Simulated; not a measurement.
# W2B (BW2-type): how the settings move a calculation

How sensitive is a calculation of W2B (BW2-type) to its settings? A reference run comes first, then three runs with altered input.

Method: reference: DFT PBE, scalar-relativistic, plane waves, PAW.

1 further run of the same task is left out (set aside as unsound or not needed). Runs told in other sessions of the task aren't counted.

### Step 1. The starting structure

It takes space group I4/mcm (No. 140, tetragonal). Conventional cell: a = 5.568 Å, b = 5.568 Å, c = 4.744 Å, α = 90.00°, β = 90.00°, γ = 90.00°. B (site symmetry 422) is surrounded by 2 B at 2.37 Å and 8 W at 2.38 Å. Around W (site symmetry m2m) lie 4 B at 2.38 Å and 3 W at 2.66 to 2.69 Å.

Structure file:

```
CELL_PARAMETERS angstrom
-2.78400 2.78400 2.37200
2.78400 -2.78400 2.37200
2.78400 2.78400 -2.37200
ATOMIC_POSITIONS crystal
B 0.25000 0.25000 0.00000
B 0.75000 0.75000 0.00000
W 0.66920 0.16920 0.83840
W 0.16920 0.33080 0.50000
W 0.33080 0.83080 0.16160
W 0.83080 0.66920 0.50000
```

### Step 2. Baseline

Contents of input.yaml:

```yaml
crystal:
  lattice:
    - [-2.7839996955, 2.7839996955, 2.3719997406]
    - [2.7839996955, -2.7839996955, 2.3719997406]
    - [2.7839996955, 2.7839996955, -2.3719997406]
  atoms:
    - { symbol: B, position: [0.25, 0.25, 0.0] }
    - { symbol: B, position: [0.75, 0.75, 0.0] }
    - { symbol: W, position: [0.6692, 0.1692, 0.8384] }
    - { symbol: W, position: [0.1692, 0.3308, 0.5] }
    - { symbol: W, position: [0.3308, 0.8308, 0.1616] }
    - { symbol: W, position: [0.8308, 0.6692, 0.5] }
basis:
  ecutwfc: 420
  ecutrho_ratio: 4
kpoints:
  mp_grid: { grid: [6, 6, 6] }
hamiltonian:
  xc: pbe
scf:
  occupations: { method: gaussian, width: 0.05 }
output:
  forces: true
  stress: true
  eigenvalues: true
relax:
  f_tol: 0.015
  max_steps: 40
  cell: { stress_tol: 0.15, fix: [volume] }
```

The run is started by

```
$ dft run input.yaml --threads 4 --pin off --max-ram 8192MiB --backend cpu --events-out ev --progress --plain --runs-dir out
```

Excerpt of the output:

```text
[...]
Basis set: ecut = 420 eV, 1463 PW (Γ), exchange–correlation on 64×64×64 points (8 copies of the dense FFT grid, shifted against one another)
[...]
k-points: 30 of 216
[...]
SCF iter   1: F=—  HF=-41852.701909 eV  |F-HF|=—  |Δ(HF+E_count)|=         —  Δρ=5.13e-3  dr2=7.88e-3  ethr=1.77e-3  ⟨swp⟩=5.8  Hψ=4541  notcnv=0  defer=3
preconditioner: auto → Kerker (q_TF=auto, 2.652 Å⁻¹)  [metal: Δε(μ)=0.048 eV  Ē_g=6.417 eV  σ=0.050 eV  W_gap=0.43  n_scr=18 (ndim 8)  ℏωp=23.7 eV  f_vac=0.000  D(μ)=1.69/eV (n_scr^D=12)]
SCF iter   2: F=—  HF=-41852.701800 eV  |F-HF|=—  |Δ(HF+E_count)|=   1.09e-4  Δρ=3.01e-3  dr2=2.81e-3  ethr=1.27e-5  ⟨swp⟩=1.1  Hψ=1414  notcnv=0  defer=6
[...]
relax step   1: F+E_penalty+E_count = -41852.70192689 eV  Δ(F+E_penalty+E_count) = +0.000e0 eV  max|allowed force component| = 4.742e-2 eV/Å  Δτ_max = 0.0000 Å  P = +4.773 GPa  Ω = 73.538 Å³  fix = [volume]  reactions: volume +4.773 GPa  (6 SCF iters, dr2 thre
Basis set: ecut = 420 eV, 1433 PW (Γ), exchange–correlation on 64×64×64 points (8 copies of the dense FFT grid, shifted against one another)
[...]
relax step   2: F+E_penalty+E_count = -41852.70335343 eV  Δ(F+E_penalty+E_count) = -1.427e-3 eV  max|allowed force component| = 5.733e-2 eV/Å  Δτ_max = 0.0100 Å  P = +4.837 GPa  Ω = 73.538 Å³  energy of the carried Pulay correction = +1.896e-17 eV  fix = [volu
Basis set: ecut = 420 eV, 1431 PW (Γ), exchange–correlation on 64×64×64 points (8 copies of the dense FFT grid, shifted against one another)
[...]
relax step   3: F+E_penalty+E_count = -41852.70724157 eV  Δ(F+E_penalty+E_count) = -3.888e-3 eV  max|allowed force component| = 6.883e-3 eV/Å  Δτ_max = 0.0049 Å  P = +4.770 GPa  Ω = 73.538 Å³  energy of the carried Pulay correction = +1.896e-17 eV  fix = [volu
[...]
SCF iter   6: F=-41852.707242 eV  HF=-41852.707242 eV  |F-HF|=7.28e-12  |Δ(HF+E_count)|=  1.46e-11  Δρ=3.65e-9  dr2=1.27e-14  ethr=1.00e-12  ⟨swp⟩=1.0  Hψ=1140  notcnv=0
SCF iter   7: F=-41852.707242 eV  HF=-41852.707242 eV  |F-HF|=2.91e-11  |Δ(HF+E_count)|=  1.46e-11  Δρ=5.67e-10  dr2=2.37e-16  ethr=1.00e-12  ⟨swp⟩=1.1  Hψ=2404  notcnv=0
[...]
relax step   4: F+E_penalty+E_count = -41852.70724222 eV  Δ(F+E_penalty+E_count) = -6.494e-7 eV  max|allowed force component| = 6.852e-3 eV/Å  Δτ_max = 0.0000 Å  P = +4.769 GPa  Ω = 73.538 Å³  fix = [volume]  reactions: volume +4.769 GPa  stress off target by 
[...]
SCF converged after 7 iterations
Free energy (F): -41852.707242 eV
[...]
E sigma→0 (E₀):  -41852.705657 eV
[...]
Fermi energy:    21.783477 eV
[...]
  P = ⅓ Tr σ = 4.7693 GPa (47.693 kbar)
[...]
--- Relaxed structure (3 steps of the walk, 3 accepted, 1 SCFs on fresh bases) ---
[...]
```

It took 11 s on 4 threads of Arm Neoverse N1, shared host; peak memory 0.42 GiB.

### Step 3. Changed: dispersion d3bj

Contents of input.yaml:

```yaml
crystal:
  lattice:
    - [-2.773609920866, 2.773609920866, 2.389803759134]
    - [2.773609920866, -2.773609920866, 2.389803759134]
    - [2.773609920866, 2.773609920866, -2.389803759134]
  atoms:
    - { symbol: B, position: [0.25, 0.25, 1.298134927048e-20] }
    - { symbol: B, position: [0.75, 0.75, 1.298134927048e-20] }
    - { symbol: W, position: [0.6698406385386, 0.1698406385386, 0.8396812770771] }
    - { symbol: W, position: [0.1698406385386, 0.3301593614614, 0.5] }
    - { symbol: W, position: [0.3301593614614, 0.8301593614614, 0.1603187229229] }
    - { symbol: W, position: [0.8301593614614, 0.6698406385386, 0.5] }
basis:
  ecutwfc: 420
  ecutrho_ratio: 4
kpoints:
  mp_grid: { grid: [6, 6, 6] }
hamiltonian:
  xc: pbe
  dispersion: d3bj
scf:
  occupations: { method: gaussian, width: 0.05 }
output:
  forces: true
  stress: true
```

The run is started by

```
$ dft run input.yaml --threads 4 --pin off --max-ram 8192MiB --backend cpu --events-out ev --progress --plain --runs-dir out
```

Output:

```text
Warning: RAYON_NUM_THREADS=4 ignored (pool sized by the plan → 4); use --threads N
Engine: dft, aarch64-unknown-linux-gnu
Pseudopotentials: kind: paw
Pseudopotential: B, paw, valence charge 3, recommended cutoff 420 eV (normal), B.paw
Pseudopotential: W, paw, valence charge 14, recommended cutoff 420 eV (normal), W.paw
Functional definition: PBE
  parameter kappa = 0.804
  parameter beta = 0.06672455060314922
  exchange = pbe_x(kappa = kappa, mu = beta*pi^2/3)
  correlation = pbe_c(beta = beta)
Crystal: 6 atoms, lattice volume = 73.538 Å³
Basis set: ecut = 420 eV, 1431 PW (Γ), exchange–correlation on 64×64×64 points (8 copies of the dense FFT grid, shifted against one another)
Bands: 37, of which v1, the nominal top of the filled ones, is band 31 counted from 1 (30 counted from 0)
Symmetry: 16 space group operations
Space group: I4/mcm (ITA 140), of the structure as read, at distance tolerance 4.2e-5 Å
k-points: 30 of 216
Non-local potential: B, projectors of the file, l = 0: 2, l = 1: 2, l = 2: 1
Non-local potential: W, projectors of the file, l = 0: 3, l = 1: 2, l = 2: 2, l = 3: 1
PAW form: soft (Blöchl's): semilocal exchange-correlation on the pseudo side does not see the compensation charge
PAW one-centre angular grid: B, 110 points (default); XC on 64 Gauss nodes
PAW one-centre angular grid: W, 590 points (default); XC on 64 Gauss nodes
Initial density: superposition of atomic densities (neutral atoms: chi_scale 0, normalization atom), corrected by the library's trained network
Initial wavefunctions: pseudopotential atomic-orbital guess
Functional: x = pbe(κ = 0.804, μ = 0.2195149727645171), c = pbe(β = 0.06672455060314922)
SCF iter   1: F=—  HF=-41856.101996 eV  |F-HF|=—  |Δ(HF+E_count)|=         —  Δρ=4.99e-3  dr2=6.86e-3  ethr=1.77e-3  ⟨swp⟩=5.7  Hψ=4415  notcnv=0
preconditioner: auto → Kerker (q_TF=auto, 2.652 Å⁻¹)  [metal: Δε(μ)=0.027 eV  Ē_g=6.160 eV  σ=0.050 eV  W_gap=0.28  n_scr=18 (ndim 8)  ℏωp=23.7 eV  f_vac=0.000  D(μ)=2.51/eV (n_scr^D=16)]
SCF iter   2: F=—  HF=-41856.102009 eV  |F-HF|=—  |Δ(HF+E_count)|=   1.33e-5  Δρ=2.93e-3  dr2=2.43e-3  ethr=1.11e-5  ⟨swp⟩=1.2  Hψ=1359  notcnv=0
SCF iter   3: F=—  HF=-41856.102229 eV  |F-HF|=—  |Δ(HF+E_count)|=   2.19e-4  Δρ=2.29e-4  dr2=2.18e-5  ethr=3.91e-6  ⟨swp⟩=1.1  Hψ=1092  notcnv=0
SCF iter   4: F=—  HF=-41856.102243 eV  |F-HF|=—  |Δ(HF+E_count)|=   1.42e-5  Δρ=4.48e-5  dr2=6.27e-7  ethr=3.51e-8  ⟨swp⟩=2.1  Hψ=1551  notcnv=0
iter 5 did not close the SCF: its close was put off for the readings that it lacked (scf_convergence_deferred on its scf_iter line)
SCF iter   5: F=-41856.102243 eV  HF=-41856.102243 eV  |F-HF|=2.64e-9  |Δ(HF+E_count)|=   7.79e-8  Δρ=6.75e-6  dr2=1.97e-8  ethr=1.01e-9  ⟨swp⟩=2.6  Hψ=1860  notcnv=0
SCF iter   6: F=-41856.102243 eV  HF=-41856.102243 eV  |F-HF|=6.55e-11  |Δ(HF+E_count)|=  2.62e-10  Δρ=9.06e-7  dr2=3.11e-10  ethr=3.17e-11  ⟨swp⟩=2.4  Hψ=3493  notcnv=0
SCF 1 converged in 6 iterations: F = -41856.102243 eV  dr2 = 3.11e-10
SCF converged after 6 iterations
Free energy (F): -41856.102243 eV
Harris-Foulkes:  -41856.102243 eV  (|F-HF|=6.55e-11)
Internal energy: -41856.099073 eV  (E = F + TS)
E sigma→0 (E₀):  -41856.100658 eV
Entropy (-TS):   -0.003170 eV (-0.528 meV/atom)
Fermi energy:    21.783476 eV
--- Per-component energies (eV) ---
  E_band       = -293.340520
  E_kinetic    = 1904.101885
  E_local      = -2529.028618  (includes V_loc(G=0)·N_el)
  E_nonlocal   = 22.489382
  E_hartree    = 925.606962
  E_xc         = -1135.663827
  E_vxc        = -1036.283097  (∫ρ·V_xc dr)
  E_paw        = -34407.299474  (= ΣΔE_a)
  E_vpaw       = -505.833393  (= ΣTr[D̂ρ^β])
  E_aug_tail   = -0.000227  (compensation charges beyond the density's cutoff)
  E_ewald      = -6632.910157
  E_disp       = -3.395001  (pairwise vdW)
  E_smearing   = -0.003170  (= −TS)
  E_closure    = 0.000000  (closes the sum)
  Σ components = -41856.102243   (vs F -41856.102243, Δ=0.00e0)
--- Forces (eV/Å), atoms counted from 1 ---
  atom   1  B      0.00000000     0.00000000     0.00000000
  atom   2  B     -0.00000000     0.00000000     0.00000000
  atom   3  W     -0.01611513    -0.01611513     0.00000000
  atom   4  W      0.01611513    -0.01611513     0.00000000
  atom   5  W      0.01611513     0.01611513     0.00000000
  atom   6  W     -0.01611513     0.01611513     0.00000000
  max |Σ_I F_I| component: 1.39e-17 eV/Å
--- Stress (GPa, compression-positive) ---
       -2.736533       0.000000       0.000000
        0.000000      -2.736533       0.000000
        0.000000       0.000000      -3.025308
  P = ⅓ Tr σ = -2.8328 GPa (-28.328 kbar)
```

It took 1.8 s on 4 threads of Arm Neoverse N1, shared host; peak memory 0.4 GiB.

The energy moves by -565.8 meV/atom, nearly all of it the dispersion term itself (-565.8 meV/atom); that offset belongs to the model and is no gain or loss of stability; the pressure goes from 4.8 to -2.8 GPa.

### Step 4. Variant: occupations.method fermi_dirac, occupations.width 0.15, chi_scale 0.1

Contents of input.yaml:

```yaml
crystal:
  lattice:
    - [-2.773609920866, 2.773609920866, 2.389803759134]
    - [2.773609920866, -2.773609920866, 2.389803759134]
    - [2.773609920866, 2.773609920866, -2.389803759134]
  atoms:
    - { symbol: B, position: [0.25, 0.25, 1.298134927048e-20] }
    - { symbol: B, position: [0.75, 0.75, 1.298134927048e-20] }
    - { symbol: W, position: [0.6698406385386, 0.1698406385386, 0.8396812770771] }
    - { symbol: W, position: [0.1698406385386, 0.3301593614614, 0.5] }
    - { symbol: W, position: [0.3301593614614, 0.8301593614614, 0.1603187229229] }
    - { symbol: W, position: [0.8301593614614, 0.6698406385386, 0.5] }
basis:
  ecutwfc: 420
  ecutrho_ratio: 4
kpoints:
  mp_grid: { grid: [6, 6, 6] }
hamiltonian:
  xc: pbe
scf:
  occupations: { method: fermi_dirac, width: 0.15 }
  initial_density: { chi_scale: 0.1 }
output:
  forces: true
  stress: true
```

The run is started by

```
$ dft run input.yaml --threads 4 --pin off --max-ram 8192MiB --backend cpu --events-out ev --progress --plain --runs-dir out
```

Output:

```text
Warning: RAYON_NUM_THREADS=4 ignored (pool sized by the plan → 4); use --threads N
band count auto-derived: 38 (N_el = 62.0; filled up to band 31; 37 by the electrons, moments and atoms)
[... 9 set-up lines as earlier in the session ...]
Crystal: 6 atoms, lattice volume = 73.538 Å³
Basis set: ecut = 420 eV, 1431 PW (Γ), exchange–correlation on 64×64×64 points (8 copies of the dense FFT grid, shifted against one another)
Bands: 38, of which v1, the nominal top of the filled ones, is band 31 counted from 1 (30 counted from 0)
[... 2 set-up lines as earlier in the session ...]
k-points: 30 of 216
[... 5 set-up lines as earlier in the session ...]
Initial density: superposition of atomic densities (chi_scale 0.1, normalization cell, long waves kept (reshape's long-wave potential 0.00 eV rms))
[... 2 set-up lines as earlier in the session ...]
SCF iter   1: F=—  HF=-41855.011629 eV  |F-HF|=—  |Δ(HF+E_count)|=         —  Δρ=8.30e-2  dr2=7.81e0  ethr=3.10e-3  ⟨swp⟩=4.9  Hψ=4448  notcnv=0
preconditioner: auto → Kerker (q_TF=auto, 2.652 Å⁻¹)  [metal: Δε(μ)=0.028 eV  Ē_g=6.895 eV  σ=0.150 eV  W_gap=0.05  n_scr=18 (ndim 8)  ℏωp=23.7 eV  f_vac=0.000  D(μ)=3.23/eV (n_scr^D=18)]
SCF iter   2: F=—  HF=-41853.151785 eV  |F-HF|=—  |Δ(HF+E_count)|=    1.86e0  Δρ=3.86e-2  dr2=1.34e0  ethr=3.10e-3  ⟨swp⟩=2.7  Hψ=2069  notcnv=0
SCF iter   3: F=—  HF=-41852.816354 eV  |F-HF|=—  |Δ(HF+E_count)|=   3.35e-1  Δρ=8.55e-3  dr2=2.75e-2  ethr=2.16e-3  ⟨swp⟩=2.8  Hψ=1889  notcnv=0
SCF iter   4: F=—  HF=-41852.817015 eV  |F-HF|=—  |Δ(HF+E_count)|=   6.61e-4  Δρ=9.84e-4  dr2=5.51e-4  ethr=4.43e-5  ⟨swp⟩=2.3  Hψ=1889  notcnv=0
SCF iter   5: F=—  HF=-41852.816952 eV  |F-HF|=—  |Δ(HF+E_count)|=   6.24e-5  Δρ=1.41e-4  dr2=9.67e-6  ethr=8.88e-7  ⟨swp⟩=2.0  Hψ=1590  notcnv=0
SCF iter   6: F=—  HF=-41852.816968 eV  |F-HF|=—  |Δ(HF+E_count)|=   1.55e-5  Δρ=2.04e-5  dr2=2.37e-7  ethr=1.56e-8  ⟨swp⟩=2.6  Hψ=1921  notcnv=0
SCF iter   7: F=-41852.816968 eV  HF=-41852.816968 eV  |F-HF|=4.37e-9  |Δ(HF+E_count)|=   2.46e-8  Δρ=3.22e-6  dr2=8.79e-9  ethr=1.61e-10  ⟨swp⟩=4.4  Hψ=3679  notcnv=0
SCF 1 converged in 7 iterations: F = -41852.816968 eV  dr2 = 8.79e-9
SCF converged after 7 iterations
Free energy (F): -41852.816968 eV
Harris-Foulkes:  -41852.816968 eV  (|F-HF|=4.37e-9)
Internal energy: -41852.585420 eV  (E = F + TS)
E sigma→0 (E₀):  -41852.701194 eV
Entropy (-TS):   -0.231548 eV (-38.591 meV/atom)
Fermi energy:    21.767131 eV
--- Per-component energies (eV) ---
  E_band       = -293.059137
  E_kinetic    = 1904.232822
  E_local      = -2529.373655  (includes V_loc(G=0)·N_el)
  E_nonlocal   = 22.681003
  E_hartree    = 925.768161
  E_xc         = -1135.638283
  E_vxc        = -1036.256596  (∫ρ·V_xc dr)
  E_paw        = -34407.345084  (= ΣΔE_a)
  E_vpaw       = -505.876783  (= ΣTr[D̂ρ^β])
  E_aug_tail   = -0.000227  (compensation charges beyond the density's cutoff)
  E_ewald      = -6632.910157
  E_smearing   = -0.231548  (= −TS)
  E_closure    = 0.000000  (closes the sum)
  Σ components = -41852.816968   (vs F -41852.816968, Δ=0.00e0)
--- Forces (eV/Å), atoms counted from 1 ---
  atom   1  B      0.00000000    -0.00000000     0.00000000
  atom   2  B     -0.00000000     0.00000000     0.00000000
  atom   3  W      0.05049710     0.05049710     0.00000000
  atom   4  W     -0.05049710     0.05049710     0.00000000
  atom   5  W     -0.05049710    -0.05049710     0.00000000
  atom   6  W      0.05049710    -0.05049710     0.00000000
  max |Σ_I F_I| component: 2.78e-17 eV/Å
--- Stress (GPa, compression-positive) ---
        5.260219      -0.000000       0.000000
       -0.000000       5.260219       0.000000
        0.000000      -0.000000       4.180368
  P = ⅓ Tr σ = 4.9003 GPa (49.003 kbar)
```

Run time: 2.1 s. Hardware: 4 threads of Arm Neoverse N1, shared host; peak memory 0.39 GiB.

Changing the smearing and start moves the energy by +0.7 meV/atom (σ→0 values), and the largest force goes from 0.01 to 0.07 eV/Å.

### Step 5. Changing settings: basis.precision f64, eigensolver.kind davidson

Contents of input.yaml:

```yaml
crystal:
  lattice:
    - [-2.773609920866, 2.773609920866, 2.389803759134]
    - [2.773609920866, -2.773609920866, 2.389803759134]
    - [2.773609920866, 2.773609920866, -2.389803759134]
  atoms:
    - { symbol: B, position: [0.25, 0.25, 1.298134927048e-20] }
    - { symbol: B, position: [0.75, 0.75, 1.298134927048e-20] }
    - { symbol: W, position: [0.6698406385386, 0.1698406385386, 0.8396812770771] }
    - { symbol: W, position: [0.1698406385386, 0.3301593614614, 0.5] }
    - { symbol: W, position: [0.3301593614614, 0.8301593614614, 0.1603187229229] }
    - { symbol: W, position: [0.8301593614614, 0.6698406385386, 0.5] }
basis:
  ecutwfc: 420
  ecutrho_ratio: 4
  precision: f64
kpoints:
  mp_grid: { grid: [6, 6, 6] }
hamiltonian:
  xc: pbe
scf:
  occupations: { method: gaussian, width: 0.05 }
  eigensolver: { kind: davidson }
output:
  forces: true
  stress: true
```

The run is started by

```
$ dft run input.yaml --threads 4 --pin off --max-ram 8192MiB --backend cpu --events-out ev --progress --plain --runs-dir out
```

Output:

```text
Warning: RAYON_NUM_THREADS=4 ignored (pool sized by the plan → 4); use --threads N
[... 9 set-up lines as earlier in the session ...]
Crystal: 6 atoms, lattice volume = 73.538 Å³
Basis set: ecut = 420 eV, 1431 PW (Γ), exchange–correlation on 64×64×64 points (8 copies of the dense FFT grid, shifted against one another)
Bands: 37, of which v1, the nominal top of the filled ones, is band 31 counted from 1 (30 counted from 0)
[... 2 set-up lines as earlier in the session ...]
k-points: 30 of 216
[... 8 set-up lines as earlier in the session ...]
SCF iter   1: F=—  HF=-41852.706067 eV  |F-HF|=—  |Δ(HF+E_count)|=         —  Δρ=4.97e-3  dr2=6.73e-3  ethr=1.77e-3  ⟨swp⟩=4.8  Hψ=4324  notcnv=0
preconditioner: auto → Kerker (q_TF=auto, 2.652 Å⁻¹)  [metal: Δε(μ)=0.027 eV  Ē_g=6.160 eV  σ=0.050 eV  W_gap=0.28  n_scr=18 (ndim 8)  ℏωp=23.7 eV  f_vac=0.000  D(μ)=2.51/eV (n_scr^D=16)]
SCF iter   2: F=—  HF=-41852.706995 eV  |F-HF|=—  |Δ(HF+E_count)|=   9.28e-4  Δρ=2.94e-3  dr2=2.53e-3  ethr=1.09e-5  ⟨swp⟩=2.9  Hψ=2266  notcnv=0
iter 3 solved again at ethr=4.07e-8 eV; its pass at ethr=4.08e-6 eV (dr2=2.52e-5 eV) is discarded
SCF iter   3: F=—  HF=-41852.707234 eV  |F-HF|=—  |Δ(HF+E_count)|=   2.39e-4  Δρ=2.55e-4  dr2=4.84e-5  ethr=4.07e-8  ⟨swp⟩=4.4  Hψ=4979  notcnv=0
eigensolver tolerance schedule calibrated: the retry pair's looser diagonalisation under-reported the residual by θ = 0.48 (0.24/decade); ethr = c·dr2/N_el runs at the constant in force after the calibration composes with the one it found (an armed cap, an earlier calibration), c = 1.7e-2
SCF iter   4: F=—  HF=-41852.707242 eV  |F-HF|=—  |Δ(HF+E_count)|=   8.43e-6  Δρ=6.82e-5  dr2=2.34e-6  ethr=1.36e-8  ⟨swp⟩=4.1  Hψ=3166  notcnv=0  defer=1
SCF iter   5: F=—  HF=-41852.707242 eV  |F-HF|=—  |Δ(HF+E_count)|=   9.40e-8  Δρ=2.21e-5  dr2=3.64e-7  ethr=6.57e-10  ⟨swp⟩=3.2  Hψ=2532  notcnv=0  defer=1
SCF iter   6: F=-41852.707242 eV  HF=-41852.707242 eV  |F-HF|=2.16e-8  |Δ(HF+E_count)|=   6.37e-8  Δρ=5.24e-6  dr2=2.75e-8  ethr=1.02e-10  ⟨swp⟩=4.0  Hψ=2677  notcnv=0  defer=1
SCF 1 converged in 6 iterations: F = -41852.707242 eV  dr2 = 2.75e-8
  Residual-converged pass: ⟨swp⟩=2.9  Hψ=2140  notcnv=0  max |occ|·‖R‖ = 6.4e-6 eV (tolerance 6.7e-6 eV)  dr2=2.73e-8  dr2_onsite=1.08e-9  max |Δocc| = 1.8e-9
SCF converged after 6 iterations
Free energy (F): -41852.707242 eV
Harris-Foulkes:  -41852.707242 eV  (|F-HF|=2.16e-8)
Internal energy: -41852.704072 eV  (E = F + TS)
E sigma→0 (E₀):  -41852.705657 eV
Entropy (-TS):   -0.003170 eV (-0.528 meV/atom)
Fermi energy:    21.783445 eV
--- Per-component energies (eV) ---
  E_band       = -293.343194
  E_kinetic    = 1904.103745
  E_local      = -2529.034522  (includes V_loc(G=0)·N_el)
  E_nonlocal   = 22.490133
  E_hartree    = 925.611226
  E_xc         = -1135.664101
  E_vxc        = -1036.283388  (∫ρ·V_xc dr)
  E_paw        = -34407.300170  (= ΣΔE_a)
  E_vpaw       = -505.834023  (= ΣTr[D̂ρ^β])
  E_aug_tail   = -0.000227  (compensation charges beyond the density's cutoff)
  E_ewald      = -6632.910157
  E_smearing   = -0.003170  (= −TS)
  E_closure    = 0.000000  (closes the sum)
  Σ components = -41852.707242   (vs F -41852.707242, Δ=0.00e0)
--- Forces (eV/Å), atoms counted from 1 ---
  atom   1  B     -0.00000000    -0.00000000     0.00000000
  atom   2  B      0.00000000     0.00000000     0.00000000
  atom   3  W     -0.00688041    -0.00688041    -0.00000000
  atom   4  W      0.00688041    -0.00688041    -0.00000000
  atom   5  W      0.00688041     0.00688041     0.00000000
  atom   6  W     -0.00688041     0.00688041     0.00000000
  max |Σ_I F_I| component: 2.78e-17 eV/Å
--- Stress (GPa, compression-positive) ---
        4.837144      -0.000000      -0.000000
       -0.000000       4.837144       0.000000
        0.000000      -0.000000       4.633793
  P = ⅓ Tr σ = 4.7694 GPa (47.694 kbar)
```

Wall time 2.4 s (4 threads of Arm Neoverse N1, shared host); peak memory 0.39 GiB.

Same state: the changed arithmetic precision and solver leaves the energy within 0.5 meV/atom.

### Step 6. Comparison

| run | ending | energy change | pressure (GPa) | gap (eV) | force (eV/Å) | cycles | time |
| --- | --- | --- | --- | --- | --- | --- | --- |
| reference | converged | 0 | 4.8 | 0.00 | 0.01 | - | 11 s |
| 1: dispersion d3bj | converged | -565.8 meV/atom (offset of the dispersion model) | -2.8 | 0.00 | 0.02 | 6 | 1.8 s |
| 2: occupations.method fermi_dirac, occupations.width 0.15, chi_scale 0.1 | converged | +0.7 meV/atom (σ→0) | 4.9 | 0.00 | 0.07 | 7 | 2.1 s |
| 3: basis.precision f64, eigensolver.kind davidson | converged | 0.0 meV/atom | 4.8 | 0.00 | 0.01 | 6 | 2.4 s |

The pressure spans -2.8 to 4.9 GPa over the reference and the converged variants. 
